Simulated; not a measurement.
# Li2SbMo3: from a guess to a relaxed structure, part 2 of 2

Aim: relax a trial structure of Li2SbMo3 and see where it ends.

DFT PBE, scalar-relativistic, plane waves, PAW. Earlier steps stand in the parts before.

## 4. Spin check on a coarse mesh

input.yaml

```yaml
crystal:
  lattice:
    - [2.5726904948, 1.4853435497, 4.8114554718]
    - [-2.5726904948, 1.4853435497, 4.8114554718]
    - [0.0, -2.9706870994, 4.8114554718]
  atoms:
    - { symbol: Li, position: [0.619647536, 0.619647536, 0.619647536] }
    - { symbol: Li, position: [0.380352464, 0.380352464, 0.380352464] }
    - { symbol: Sb, position: [0.0, 0.0, 0.0] }
    - { symbol: Mo, position: [0.0, 0.5, 0.0], spin: 1.0 }
    - { symbol: Mo, position: [0.5, 0.0, 0.0], spin: 1.0 }
    - { symbol: Mo, position: [0.0, 0.0, 0.5], spin: 1.0 }
basis:
  ecutwfc: 420
kpoints:
  mp_grid: { grid: [6, 6, 6] }
hamiltonian:
  xc: pbe
scf:
  occupations: { method: gaussian, width: 0.1 }
  lower_state_search: "off"
output:
  forces: true
  stress: true
  eigenvalues: true
  populations: true
magnetization:
  spin_polarized: true
```

Run with:

```sh
dft run input.yaml --threads 1 --pin off --max-ram 2560MiB --backend cpu --events-out ev --progress --plain --runs-dir out
```

The program printed, cut to the lines that bear on the results:

```text
[...]
SCF converged after 15 iterations
Magnetization: 0.0000 μB (31.5000 up, 31.5000 down)
Absolute magnetization: 0.0000 μB (∫|ρ↑−ρ↓|, with the PAW one-centre terms)
Spin contamination: 0.0000 ħ² per cell (⟨S²⟩ above its minimum at these occupations)
Per-site moments (μB) at R_I (Å): [(-2.9096360074698767e-8, 1.2569819101871524), (-2.909636015159237e-8, 1.2569819101871524), (-6.691965362091717e-7, 1.166271908591748), (3.73713644785172e-6, 1.061234829099866), (3.7371364479596413e-6, 1.061234829099866), (3.7371364478244785e-6, 1.061234829099866)]
Free energy (F): -21759.694795 eV
[...]
E sigma→0 (E₀):  -21759.684831 eV
Entropy (-TS):   -0.019929 eV (-3.321 meV/atom)
Fermi energy:    11.955444 eV
[...]
--- Forces (eV/Å), atoms counted from 1 ---
  atom   1  Li     0.00000000    -0.00000000    -0.00027853
  atom   2  Li     0.00000000     0.00000000     0.00027853
  atom   3  Sb     0.00000000     0.00000000    -0.00000000
  atom   4  Mo     0.00000000    -0.00000000     0.00000000
  atom   5  Mo    -0.00000000    -0.00000000    -0.00000000
  atom   6  Mo     0.00000000    -0.00000000     0.00000000
[...]
--- Stress (GPa, compression-positive) ---
        0.017713      -0.000000      -0.000000
       -0.000000       0.017713      -0.000000
       -0.000000       0.000000       0.158397
  P = ⅓ Tr σ = 0.0646 GPa (0.646 kbar)
--- Band table (eV; the first three rows and the last of 64) ---
[...]
--- Löwdin populations: 6 sites ---
  site symbol       q [e]    m [muB]
     0     Li      2.4367    -0.0000
     1     Li      2.4367    -0.0000
     2     Sb     15.1405    -0.0000
     3     Mo     14.2065     0.0000
     4     Mo     14.2065     0.0000
     5     Mo     14.2065     0.0000
  spilling = 0.005818 (of n_electrons = 63.000000)
```

Run time: 19 s. Hardware: 1 thread of Intel Xeon Platinum 8488C (Sapphire Rapids), shared host; peak memory 0.59 GiB.

Per atom:

```csv
atom,Löwdin electrons
Li1,2.44
Li2,2.44
Sb3,15.14
Mo4,14.21
Mo5,14.21
Mo6,14.21
```

The Löwdin counts miss 0.37 of the 63 electrons, which the atomic orbitals do not span, so they are no charges.

The same cell is solved with trial moments on Mo. The largest site moment that stays is 0.00 μB and the cell's total 0.00 μB. The workflow keeps spin only above 0.25 μB on a site, so the next run goes without spin.

## 5. Final relaxation

The end of the coarse run is made exact in the group found at a tolerance of 0.06 Å and reduced to its primitive cell.

input.yaml

```yaml
crystal:
  lattice:
    - [2.5726904948, 1.4853435497, 4.8114554718]
    - [-2.5726904948, 1.4853435497, 4.8114554718]
    - [0.0, -2.9706870994, 4.8114554718]
  atoms:
    - { symbol: Li, position: [0.619647536, 0.619647536, 0.619647536] }
    - { symbol: Li, position: [0.380352464, 0.380352464, 0.380352464] }
    - { symbol: Sb, position: [0.0, 0.0, 0.0] }
    - { symbol: Mo, position: [0.0, 0.5, 0.0] }
    - { symbol: Mo, position: [0.5, 0.0, 0.0] }
    - { symbol: Mo, position: [0.0, 0.0, 0.5] }
basis:
  ecutwfc: 420
kpoints:
  mp_grid: { grid: [12, 12, 12] }
hamiltonian:
  xc: pbe
scf:
  occupations: { method: gaussian, width: 0.1 }
output:
  forces: true
  stress: true
  eigenvalues: true
relax:
  adjacent_minimum: "off"
  f_tol: 0.01
  max_steps: 80
  cell: { stress_tol: 0.05 }
```

Run with:

```sh
dft run input.yaml --threads 1 --pin off --max-ram 2560MiB --backend cpu --events-out ev --progress --plain --runs-dir out
```

The program printed, cut to the lines that bear on the results:

```text
Warning: RAYON_NUM_THREADS=1 ignored (pool sized by the plan → 1); use --threads N
[...]
[... 5 set-up lines as earlier in the session ...]
[...]
Crystal: 6 atoms, lattice volume = 110.317 Å³
Basis set: ecut = 420 eV, 2177 PW (Γ), exchange–correlation on 80×80×80 points (8 copies of the dense FFT grid, shifted against one another)
Bands: 38, of which v1, the nominal top of the filled ones, is band 32 counted from 1 (31 counted from 0)
[... 1 set-up line as earlier in the session ...]
Space group: R-3m (ITA 166), of the structure as read, at distance tolerance 4.8e-5 Å
k-points: 189 of 1728
[...]
  P = ⅓ Tr σ = -0.0149 GPa (-0.149 kbar)
--- Band table (eV; the first three rows and the last of 189) ---
[...]
--- Relaxed structure (4 steps of the walk, 4 accepted, 1 SCFs on fresh bases) ---
  F+E_penalty+E_count = -21759.69003359 eV   max|allowed force component| = 1.417e-4 eV/Å   (the final SCF, on the basis selected at the relaxed cell)
  cell:  # Å, volume = 109.9074 Å³
    - [2.5608220261558086, 1.4784912861477784, 4.838128260660551]
    - [-2.5608220261558086, 1.4784912861477784, 4.838128260660551]
    - [3.313152743226846e-19, -2.956982572295557, 4.838128260660551]
  atoms:
    - { symbol: Li, position: [0.6223171550352712, 0.6223171550352712, 0.6223171550352713] }
    - { symbol: Li, position: [0.37768284496472865, 0.37768284496472865, 0.37768284496472865] }
    - { symbol: Sb, position: [-1.7526263337986192e-20, -1.7526263337986153e-20, -1.752626333798623e-20] }
    - { symbol: Mo, position: [-2.7755575615628914e-17, 0.5, 0.0] }
    - { symbol: Mo, position: [0.5, -2.7755575615628914e-17, 0.0] }
    - { symbol: Mo, position: [-2.7755575615628914e-17, -2.7755575615628914e-17, 0.5] }
```

Wall time 2.3 min (1 thread of Intel Xeon Platinum 8488C (Sapphire Rapids), shared host); peak memory 0.87 GiB.

Relaxation path:

```csv
step,energy from step 1 (eV/cell),largest force component (eV/Å),pressure (GPa),volume (Å³)
1,0.0000,0.0535,-0.44,110.32
2,-0.0055,0.0135,0.03,109.91
3,-0.0067,0.0018,0.05,109.84
4,-0.0067,0.0001,-0.02,109.91
5,-0.0066,0.0001,-0.01,109.91
```

Step 1 is the start. Step 5 repeats the geometry before it on a plane-wave basis chosen anew for that cell, so its energy need not be comparable with the rows above.

Lengths and angles in the start's conventional setting:

|  | before | after | change |
| --- | --- | --- | --- |
| a (Å) | 5.145 | 5.122 | -0.5 % |
| b (Å) | 5.145 | 5.122 | -0.5 % |
| c (Å) | 14.434 | 14.514 | +0.6 % |
| volume (Å³/atom) | 18.39 | 18.32 | -0.4 % |
| shortest distance (Å) | 2.573 | 2.561 | -0.5 % |
| space group (0.01 Å) | R-3m | R-3m | same |

Forces and stress were held to the start's 12 operations: a distortion of lower symmetry was not tested.

## 6. Results

What follows sums up all 2 parts. Changes of volume or cell count from the first structure of part 1.

```
                              quantity                                                                        value
symmetry at the end (tolerance 0.05 Å)                                                   space group R-3m (No. 166)
                     conventional cell  a = 5.122 Å, b = 5.122 Å, c = 14.514 Å, α = 90.00°, β = 90.00°, γ = 120.00°
                                volume                                                                18.32 Å³/atom
              energy over the elements                                                                +0.38 eV/atom
                       gap on the mesh                                                                 none (metal)
```

What this shows: The space group R-3m (No. 166) is kept, and the volume per atom grows by 5.2 % from the first guess. The formation energy is positive, so the separate elements lie lower. No finished test with a distortion of lower symmetry is shown, so the end may be a saddle point. The runs treat Sb without spin-orbit coupling. Other magnetic orders were not searched.
